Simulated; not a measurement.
# An interface of TaSi2 on Si, part 4 of 4

This session takes Si and sets out to strain TaSi2 to the base's plane, then build the interface, and read its line-up and energy.

DFT PBE, scalar-relativistic, plane waves, PAW.

## 9. The interface relaxed

input.yaml reads:

```yaml
crystal:
  lattice:
    - [6.6994692723, 0.0, 0.0]
    - [0.0, 9.4744803055, 0.0]
    - [0.0, 0.0, 18.2932551403]
  atoms:
    - { symbol: Si, position: [-0.5, 0.25, 0.0273324783] }
    - { symbol: Si, position: [-0.1666666667, 0.9166666667, 0.0273324783] }
    - { symbol: Si, position: [0.1666666667, 0.5833333333, 0.0273324783] }
    - { symbol: Si, position: [-0.1666666667, 0.1666666667, 0.0273324783] }
    - { symbol: Si, position: [0.1666666667, 0.8333333333, 0.0273324783] }
    - { symbol: Si, position: [-0.5, 0.5, 0.0273324783] }
    - { symbol: Si, position: [-1.0, 0.25, 0.1330528752] }
    - { symbol: Si, position: [-0.6666666667, 0.9166666667, 0.1330528752] }
    - { symbol: Si, position: [-0.3333333333, 0.5833333333, 0.1330528752] }
    - { symbol: Si, position: [-0.6666666667, 0.1666666667, 0.1330528752] }
    - { symbol: Si, position: [-0.3333333333, 0.8333333333, 0.1330528752] }
    - { symbol: Si, position: [-1.0, 0.5, 0.1330528752] }
    - { symbol: Si, position: [-1.5, 0.25, 0.2387732721] }
    - { symbol: Si, position: [-1.1666666667, 0.9166666667, 0.2387732721] }
    - { symbol: Si, position: [-0.8333333333, 0.5833333333, 0.2387732721] }
    - { symbol: Si, position: [-1.1666666667, 0.1666666667, 0.2387732721] }
    - { symbol: Si, position: [-0.8333333333, 0.8333333333, 0.2387732721] }
    - { symbol: Si, position: [-1.5, 0.5, 0.2387732721] }
    - { symbol: Si, position: [-2.0, 0.25, 0.344493669] }
    - { symbol: Si, position: [-1.6666666667, 0.9166666667, 0.344493669] }
    - { symbol: Si, position: [-1.3333333333, 0.5833333333, 0.344493669] }
    - { symbol: Si, position: [-1.6666666667, 0.1666666667, 0.344493669] }
    - { symbol: Si, position: [-1.3333333333, 0.8333333333, 0.344493669] }
    - { symbol: Si, position: [-2.0, 0.5, 0.344493669] }
    - { symbol: Si, position: [-1.5, 1.0, 0.4527302833] }
    - { symbol: Si, position: [-1.5, 1.5, 0.4527302833] }
    - { symbol: Si, position: [-1.8327306438, 1.2603449697, 0.4527302836] }
    - { symbol: Si, position: [-1.8327306438, 1.7603449697, 0.4527302836] }
    - { symbol: Si, position: [-2.166365326, 1.3801724836, 0.4891455974] }
    - { symbol: Si, position: [-2.166365326, 1.8801724836, 0.4891455974] }
    - { symbol: Ta, position: [-1.5001470245, 1.2551724841, 0.5303354031] }
    - { symbol: Ta, position: [-1.5001470245, 1.7551724841, 0.5303354031] }
    - { symbol: Ta, position: [-1.832583621, 1.5051724841, 0.5303354031] }
    - { symbol: Ta, position: [-1.832583621, 1.0051724841, 0.5303354031] }
    - { symbol: Si, position: [-2.166365326, 1.1301724847, 0.5715252089] }
    - { symbol: Si, position: [-2.166365326, 1.6301724847, 0.5715252089] }
    - { symbol: Si, position: [-1.8327306438, 1.2499999986, 0.6079405227] }
    - { symbol: Si, position: [-1.8327306438, 1.7499999986, 0.6079405227] }
    - { symbol: Si, position: [-1.5, 1.5103449683, 0.607940523] }
    - { symbol: Si, position: [-1.5, 2.0103449683, 0.607940523] }
    - { symbol: Ta, position: [-2.1663653245, 1.3801724833, 0.644069386] }
    - { symbol: Ta, position: [-2.1663653245, 1.8801724833, 0.644069386] }
    - { symbol: Si, position: [-1.5, 1.2499999982, 0.680198249] }
    - { symbol: Si, position: [-1.5, 1.7499999982, 0.680198249] }
    - { symbol: Si, position: [-1.8327306438, 1.5103449679, 0.6801982494] }
    - { symbol: Si, position: [-1.8327306438, 2.0103449679, 0.6801982494] }
    - { symbol: Si, position: [-2.166365326, 1.6301724819, 0.7166135632] }
    - { symbol: Si, position: [-2.166365326, 2.1301724819, 0.7166135632] }
    - { symbol: Ta, position: [-1.5001470245, 1.5051724824, 0.7578033689] }
    - { symbol: Ta, position: [-1.5001470245, 2.0051724824, 0.7578033689] }
    - { symbol: Ta, position: [-1.832583621, 1.7551724824, 0.7578033689] }
    - { symbol: Ta, position: [-1.832583621, 1.2551724824, 0.7578033689] }
    - { symbol: Si, position: [-2.166365326, 1.3801724829, 0.7989931746] }
    - { symbol: Si, position: [-2.166365326, 1.8801724829, 0.7989931746] }
    - { symbol: Si, position: [-1.8327306438, 1.4999999968, 0.8354084884] }
    - { symbol: Si, position: [-1.8327306438, 1.9999999968, 0.8354084884] }
    - { symbol: Si, position: [-1.5, 1.7603449665, 0.8354084887] }
    - { symbol: Si, position: [-1.5, 2.2603449665, 0.8354084887] }
    - { symbol: Ta, position: [-2.1663653245, 1.6301724815, 0.8715373518] }
    - { symbol: Ta, position: [-2.1663653245, 2.1301724815, 0.8715373518] }
basis:
  ecutwfc: 420
kpoints:
  mp_grid: { grid: [5, 4, 2] }
hamiltonian:
  xc: pbe
scf:
  occupations: { method: gaussian, width: 0.1 }
output:
  forces: true
  stress: true
  eigenvalues: true
  populations: true
  write_density: true
  write_potential: true
  elf: true
  volumetric_format: npy
relax:
  adjacent_minimum: "off"
  f_tol: 0.02
  max_steps: 70
  cell: { fix: [a, b, gamma, alpha, beta], stress_tol: 0.15 }
```

Command:

```sh
dft run input.yaml --threads 8 --pin off --max-ram 28672MiB --backend cpu --events-out ev --progress --plain --runs-dir out
```

The log of the run:

```text
Warning: RAYON_NUM_THREADS=8 ignored (pool sized by the plan → 8); use --threads N
Engine: dft, x86_64-unknown-linux-gnu
Pseudopotentials: kind: paw
Pseudopotential: Si, paw, valence charge 4, recommended cutoff 420 eV (normal), Si.paw
Pseudopotential: Ta, paw, valence charge 13, recommended cutoff 420 eV (normal), Ta.paw
Functional definition: PBE
  parameter kappa = 0.804
  parameter beta = 0.06672455060314922
  exchange = pbe_x(kappa = kappa, mu = beta*pi^2/3)
  correlation = pbe_c(beta = beta)
Crystal: 60 atoms, lattice volume = 1161.146 Å³
Basis set: ecut = 420 eV, 22773 PW (Γ), exchange–correlation on 90×128×250 points (8 copies of the dense FFT grid, shifted against one another)
Bands: 234, of which v1, the nominal top of the filled ones, is band 174 counted from 1 (173 counted from 0)
Symmetry: 1 space group operations
Space group: P1 (ITA 1), of the structure as read, at distance tolerance 1.1e-4 Å
k-points: 22 of 40 (time reversal used)
Non-local potential: Si, projectors of the file, l = 0: 2, l = 1: 2, l = 2: 2
Non-local potential: Ta, projectors of the file, l = 0: 3, l = 1: 2, l = 2: 2, l = 3: 1
PAW form: soft (Blöchl's): semilocal exchange-correlation on the pseudo side does not see the compensation charge
PAW one-centre angular grid: Si, 110 points (default); XC on 64 Gauss nodes
PAW one-centre angular grid: Ta, 590 points (default); XC on 64 Gauss nodes
Initial density: superposition of atomic densities (neutral atoms: chi_scale 0, normalization atom), corrected by the library's trained network
Initial wavefunctions: pseudopotential atomic-orbital guess
Functional: x = pbe(κ = 0.804, μ = 0.2195149727645171), c = pbe(β = 0.06672455060314922)
SCF iter   1: F=—  HF=-149700.020762 eV  |F-HF|=—  |Δ(HF+E_count)|=         —  Δρ=4.67e-3  dr2=6.72e-1  ethr=1.77e-3  ⟨swp⟩=7.9  Hψ=24656  notcnv=0  defer=72
preconditioner: auto → Kerker (q_TF=auto, 2.232 Å⁻¹)  [metal: Δε(μ)=0.004 eV  Ē_g=6.752 eV  σ=0.100 eV  W_gap=0.02  n_scr=218 (ndim 8)  ℏωp=17.3 eV  f_vac=0.006  D(μ)=25.28/eV (n_scr^D=142)]
SCF iter   2: F=—  HF=-149699.985437 eV  |F-HF|=—  |Δ(HF+E_count)|=   3.53e-2  Δρ=2.64e-3  dr2=2.14e-1  ethr=1.93e-4  ⟨swp⟩=1.0  Hψ=5940  notcnv=0  defer=107
SCF iter   3: F=—  HF=-149699.964922 eV  |F-HF|=—  |Δ(HF+E_count)|=   2.05e-2  Δρ=5.02e-4  dr2=3.02e-2  ethr=6.16e-5  ⟨swp⟩=2.5  Hψ=6145  notcnv=0  defer=107
SCF iter   4: F=—  HF=-149699.964058 eV  |F-HF|=—  |Δ(HF+E_count)|=   8.64e-4  Δρ=2.01e-4  dr2=6.97e-3  ethr=8.69e-6  ⟨swp⟩=1.4  Hψ=4202  notcnv=0  defer=107
SCF iter   5: F=—  HF=-149699.963963 eV  |F-HF|=—  |Δ(HF+E_count)|=   9.53e-5  Δρ=8.03e-5  dr2=5.01e-4  ethr=2.00e-6  ⟨swp⟩=2.0  Hψ=5332  notcnv=0  defer=107
SCF iter   6: F=—  HF=-149699.963975 eV  |F-HF|=—  |Δ(HF+E_count)|=   1.24e-5  Δρ=2.83e-5  dr2=4.59e-5  ethr=1.44e-7  ⟨swp⟩=2.2  Hψ=6123  notcnv=0  defer=107
SCF iter   7: F=—  HF=-149699.963427 eV  |F-HF|=—  |Δ(HF+E_count)|=   5.48e-4  Δρ=9.87e-6  dr2=3.44e-6  ethr=1.32e-8  ⟨swp⟩=2.0  Hψ=7691  notcnv=0  defer=115
SCF iter   8: F=—  HF=-149699.963428 eV  |F-HF|=—  |Δ(HF+E_count)|=   1.42e-6  Δρ=3.37e-6  dr2=7.98e-7  ethr=9.90e-10  ⟨swp⟩=2.0  Hψ=6730  notcnv=0  defer=115
SCF iter   9: F=—  HF=-149699.963428 eV  |F-HF|=—  |Δ(HF+E_count)|=   2.06e-7  Δρ=1.57e-6  dr2=2.98e-7  ethr=2.29e-10  ⟨swp⟩=2.0  Hψ=5858  notcnv=0  defer=115
SCF iter  10: F=-149699.963428 eV  HF=-149699.963428 eV  |F-HF|=9.08e-9  |Δ(HF+E_count)|=   2.73e-8  Δρ=5.70e-7  dr2=2.03e-8  ethr=2.87e-11  ⟨swp⟩=22.6  Hψ=45025  notcnv=0
SCF 1 converged in 10 iterations: F = -149699.963428 eV  dr2 = 2.03e-8
relax step   1: F+E_penalty+E_count = -149699.96342848 eV  Δ(F+E_penalty+E_count) = +0.000e0 eV  max|allowed force component| = 1.528e0 eV/Å  Δτ_max = 0.0000 Å  P = -3.419 GPa  Ω = 1161.146 Å³  fix = [a, b, alpha, beta, gamma]  reactions: a -4.259, b -1.698 GPa; alpha +0.111, beta -0.358, gamma +0.323 GPa/rad  (10 SCF iters, dr2 threshold 1.00e-7 eV, accepted)
[... from here on, the SCF cycles and remarks between the steps are left out, and one step in 5 is shown ...]
[... 129 lines left out ...]
    - { symbol: Si, position: [-1.4899949959395147, 1.5240741450966433, 0.4482532800451458] }
    - { symbol: Si, position: [-1.929764258730917, 1.2300649831554231, 0.46191744879734886] }
    - { symbol: Si, position: [-1.8531178484538602, 1.7655851837604981, 0.44035745801760573] }
    - { symbol: Si, position: [-2.2027001612887007, 1.3872152062148104, 0.4984521763131639] }
    - { symbol: Si, position: [-2.186552341608852, 1.8866888039952374, 0.4695307326689207] }
    - { symbol: Ta, position: [-1.5486812549982698, 1.2676671357368499, 0.5278684549498526] }
    - { symbol: Ta, position: [-1.5325844665570765, 1.7654388013774593, 0.5347533150471514] }
    - { symbol: Ta, position: [-1.8523989221348234, 1.5084405205785714, 0.5199958773286198] }
    - { symbol: Ta, position: [-1.8671989999653171, 1.0016350580524083, 0.54029349773837] }
    - { symbol: Si, position: [-2.202520905613848, 1.1404136253249462, 0.5696023746208875] }
    - { symbol: Si, position: [-2.196547651374412, 1.62901142240442, 0.5672877275533831] }
    - { symbol: Si, position: [-1.8653232425523079, 1.2528452414915203, 0.6197982916933671] }
    - { symbol: Si, position: [-1.8650641527614686, 1.7474166201287573, 0.6154843443947127] }
    - { symbol: Si, position: [-1.5338772816912667, 1.5174201818728066, 0.6170779429187712] }
    - { symbol: Si, position: [-1.53509832438135, 2.0170938856968412, 0.6194962811655692] }
    - { symbol: Ta, position: [-2.202037360195743, 1.3847062069810534, 0.6588151677470846] }
    - { symbol: Ta, position: [-2.1970430027234906, 1.8839113181288187, 0.6462023337165357] }
    - { symbol: Si, position: [-1.534470715533564, 1.2581498564895615, 0.6950391089775448] }
    - { symbol: Si, position: [-1.5288318202787743, 1.7565897096042782, 0.6960009111626119] }
    - { symbol: Si, position: [-1.8672389623608474, 1.512799549487445, 0.6941966097997891] }
    - { symbol: Si, position: [-1.869921792125093, 2.0100634402996165, 0.6972656584438689] }
    - { symbol: Si, position: [-2.201643015434677, 1.636774291507205, 0.7312968150866039] }
    - { symbol: Si, position: [-2.1980655675616876, 2.132280742509266, 0.725908341434063] }
    - { symbol: Ta, position: [-1.535102303530671, 1.513650630496601, 0.780847024066102] }
    - { symbol: Ta, position: [-1.529386392745874, 2.012450596872249, 0.7786687011189929] }
    - { symbol: Ta, position: [-1.8614133518294966, 1.752558269952797, 0.7782890838246155] }
    - { symbol: Ta, position: [-1.8684632784431816, 1.2572955488175033, 0.7794117405295665] }
    - { symbol: Si, position: [-2.202596258721336, 1.3833867869139496, 0.8314805415233436] }
    - { symbol: Si, position: [-2.2017246249479903, 1.8743575051366224, 0.8251865506476772] }
    - { symbol: Si, position: [-1.8790637234846557, 1.505551574112957, 0.8616223304978571] }
    - { symbol: Si, position: [-1.8675522154891802, 2.0069589956858698, 0.857836851649398] }
    - { symbol: Si, position: [-1.5352138717918717, 1.7642972876154237, 0.8715423951303578] }
    - { symbol: Si, position: [-1.5396385256074923, 2.2516805527241526, 0.8629812727809432] }
    - { symbol: Ta, position: [-2.1979736631484896, 1.6413147534479688, 0.8988592905840155] }
    - { symbol: Ta, position: [-2.2118670686540196, 2.121663278708879, 0.8861056525946968] }
--- Löwdin populations: 60 sites ---
  site symbol       q [e]
     0     Si      3.9836
     1     Si      4.0173
     2     Si      4.0182
     3     Si      3.9243
     4     Si      3.9801
     5     Si      4.0526
     6     Si      3.9589
     7     Si      3.9583
     8     Si      3.9606
     9     Si      3.9491
    10     Si      3.9557
    11     Si      3.9462
    12     Si      3.9548
    13     Si      3.9732
    14     Si      3.9464
    15     Si      3.9574
    16     Si      3.9584
    17     Si      3.9494
    18     Si      4.0051
    19     Si      3.9162
    20     Si      3.9584
    21     Si      3.9507
    22     Si      3.9393
    23     Si      4.0033
    24     Si      3.9644
    25     Si      4.0739
    26     Si      3.9825
    27     Si      4.0654
    28     Si      3.9786
    29     Si      4.0431
    30     Ta     12.7636
    31     Ta     12.7853
    32     Ta     12.7322
    33     Ta     12.8253
    34     Si      3.8982
    35     Si      3.9607
    36     Si      3.9390
    37     Si      3.9800
    38     Si      3.9697
    39     Si      3.9692
    40     Ta     12.8725
    41     Ta     12.7804
    42     Si      3.9737
    43     Si      3.9818
    44     Si      3.9782
    45     Si      3.9666
    46     Si      3.9788
    47     Si      3.9763
    48     Ta     12.7351
    49     Ta     12.8383
    50     Ta     12.8023
    51     Ta     12.7896
    52     Si      4.0214
    53     Si      3.9650
    54     Si      4.0485
    55     Si      3.9977
    56     Si      4.0298
    57     Si      4.0220
    58     Ta     12.6735
    59     Ta     12.8222
  spilling = 0.010338 (of n_electrons = 348.000000)
```

It took 23 min on 8 threads of Intel Xeon 6975P-C (Granite Rapids), shared host; peak memory 11 GiB.

Relaxation path:

```csv
step,energy from step 1 (eV/cell),largest force component (eV/Å),pressure (GPa),volume (Å³)
1,0.0000,1.5282,-3.42,1161.15
2,-3.3617,1.3724,-0.91,1113.91
3,-5.2135,0.8805,-0.97,1095.12
4,-6.4028,0.5857,-1.06,1083.53
5,-7.2704,0.6191,-1.06,1073.75
6,-7.7718,0.3640,-1.05,1069.42
7,-8.0375,1.1531,-1.22,1067.00
8,-8.2798,0.4035,-1.15,1065.60
9,-8.3787,0.1574,-1.15,1064.75
10,-8.4343,0.1531,-1.02,1063.22
11,-8.4080,0.6574,-0.92,1062.30
12,-8.4630,0.1223,-1.08,1063.98
13,-8.4477,0.4342,-1.09,1065.16
14,-8.4779,0.0644,-1.09,1064.37
15,-8.4791,0.0347,-1.08,1064.41
16,-8.4799,0.0118,-1.08,1064.44
17,-8.4718,0.0119,-1.10,1064.44
```

Step 1 is the start. Step 17 repeats the geometry before it on a plane-wave basis chosen anew for that cell, so its energy need not be comparable with the rows above. Steps 11, 13 were tried and not accepted.

|  | before | after | change |
| --- | --- | --- | --- |
| a (Å) | 6.699 | 6.699 | 0.0 % |
| b (Å) | 9.474 | 9.474 | 0.0 % |
| c (Å) | 18.293 | 16.770 | -8.3 % |
| volume (Å³/atom) | 19.35 | 17.74 | -8.3 % |
| shortest distance (Å) | 2.277 | 2.266 | -0.5 % |
| space group (0.01 Å) | P1 | P1 | same |

Plane-averaged electrostatic potential energy of an electron across the stack, counted from the Fermi level:

(z (Å), V (eV)): (0.00, -7.92), (0.28, -5.74), (0.56, -2.76), (1.12, -1.98), (1.40, -4.96), (1.68, -7.71), (1.96, -8.19), (2.24, -6.06), (2.79, -1.17), (3.07, -2.23), (3.35, -5.59), (3.63, -8.35), (3.91, -8.47), (4.47, -2.35), (4.75, -0.86), (5.03, -2.35), (5.31, -5.63), (5.59, -8.15), (6.15, -5.41), (6.43, -2.12), (6.71, -0.68), (6.99, -1.88), (7.27, -4.78), (7.83, -9.23), (8.11, -9.91), (8.38, -10.47), (8.66, -11.39), (9.22, -11.17), (9.50, -9.56), (9.78, -8.87), (10.06, -9.35), (10.34, -10.11), (10.90, -10.02), (11.18, -9.93), (11.46, -10.40), (11.74, -10.60), (12.02, -10.00), (12.58, -9.49), (12.86, -10.44), (13.14, -10.77), (13.42, -10.19), (13.70, -9.45), (14.25, -10.93), (14.53, -11.03), (14.81, -9.58), (15.09, -6.56), (15.37, -3.48), (15.93, -2.81), (16.21, -5.33), (16.49, -7.69)

Density in a lattice plane of the grid's cell (edges 9.47 and 16.77 Å, at 0.797 of the third edge), which holds Si and Ta.

Ten even steps from '0' (0.02 e/Å³) to '9' (4.35 e/Å³):
```
00100000020000
08920000685000
04610000131100
00000000000000
00000000000000
00010430000011
00001990000299
00000110000032
00000000000000
00000000000000
00000000000000
00000000000010
00000000000000
00000000000010
00000000000010
00000000000000
00000000000010
00000000000000
00000000000010
00010000000000
```
Columns run along the first of these edges and rows up along the second, over one cell in 14 and 20 even steps from the bottom left corner. Atoms in the plane (fractional): Si at (0.39, 0.50), Si at (0.89, 0.47), Si at (0.14, 0.57), Si at (0.63, 0.57), Ta at (0.38, 0.66), Ta at (0.88, 0.65), Si at (0.64, 0.73), Si at (0.13, 0.73), Si at (0.38, 0.83), Si at (0.87, 0.83), Ta at (0.64, 0.90), Ta at (0.12, 0.89).

ELF in the same plane.

Ten even steps from ' ' (0.02) to '@' (0.93):
```
%%::::====....::::++::##%%##
::##======++**--##  **--****
==++##::%%--++##::++::%%::**
++==++==++==++==++##++**--++
==++::++==++======::++==++==
++##--%%::**++--##--%%----::
..****++--==**..++**++----**
--##--##--::::==##==##::++==
==**::++**####**==--##==++==
++--====**::::**++++==##++==
##..  ..******--    ..**--==
--        ....====::--%%@@##
            ==%%**##%%==****
::::====..  --##++**####@@%%
%%##++%%==    ----....##@@**
####**%%==    ....    ++%%**
::..::::    ::****++**##@@%%
..  ..::..  --%%####@@++==**
--::++##**..  ==++----##@@%%
##**######::  ::::....**##++
```
Columns run along the first of these edges and rows up along the second, over one cell in 14 and 20 even steps from the bottom left corner. Atoms in the plane (fractional): Si at (0.39, 0.50), Si at (0.89, 0.47), Si at (0.14, 0.57), Si at (0.63, 0.57), Ta at (0.38, 0.66), Ta at (0.88, 0.65), Si at (0.64, 0.73), Si at (0.13, 0.73), Si at (0.38, 0.83), Si at (0.87, 0.83), Ta at (0.64, 0.90), Ta at (0.12, 0.89).

Both are smooth fields of the valence electrons: close to the nuclei they are not physical.

Outside the cores ELF peaks at 0.95 on the Si–Si line, 1.0 Å from Si; 0.92 beside Si, off the lines to its neighbours, 0.9 Å from Si; 0.90 on the Si–Ta line, 0.9 Å from Si.

The plane's vectors are held, so a pressure remains.

## 10. Line-up and energies

```csv
quantity,value
distance across the interface (one of the two),1.43 Å
slope of the mean potential in base and film,"-0.069, -0.032 eV/Å"
"excess energy, both interfaces",3.66 J/m²
```

## 11. Results

This closing draws on all 4 parts.

| quantity | value |
| --- | --- |
| strain of the film in the plane (xx, yy) | +1.5 %, -1.4 % |
| strain energy of the film | 5 meV/atom |
| excess energy, both interfaces (shift (0, 0)) | 3.66 J/m² |
| excess energy, both interfaces (shift (0.5, 0.5)) | 3.66 J/m² |

In words: One of the two crystals has no gap at this level and strain. The running mean of the potential is not flat in the middle of the layers, so no offset or barrier is read from so thin a stack. Against the base's bulk and the strained film's bulk the cell costs 3.66 J/m² for its two interfaces. The mean potential slopes too steeply across these thin layers for an offset or barrier to be read. Spin-orbit coupling is left out, which matters for the bands of Ta.
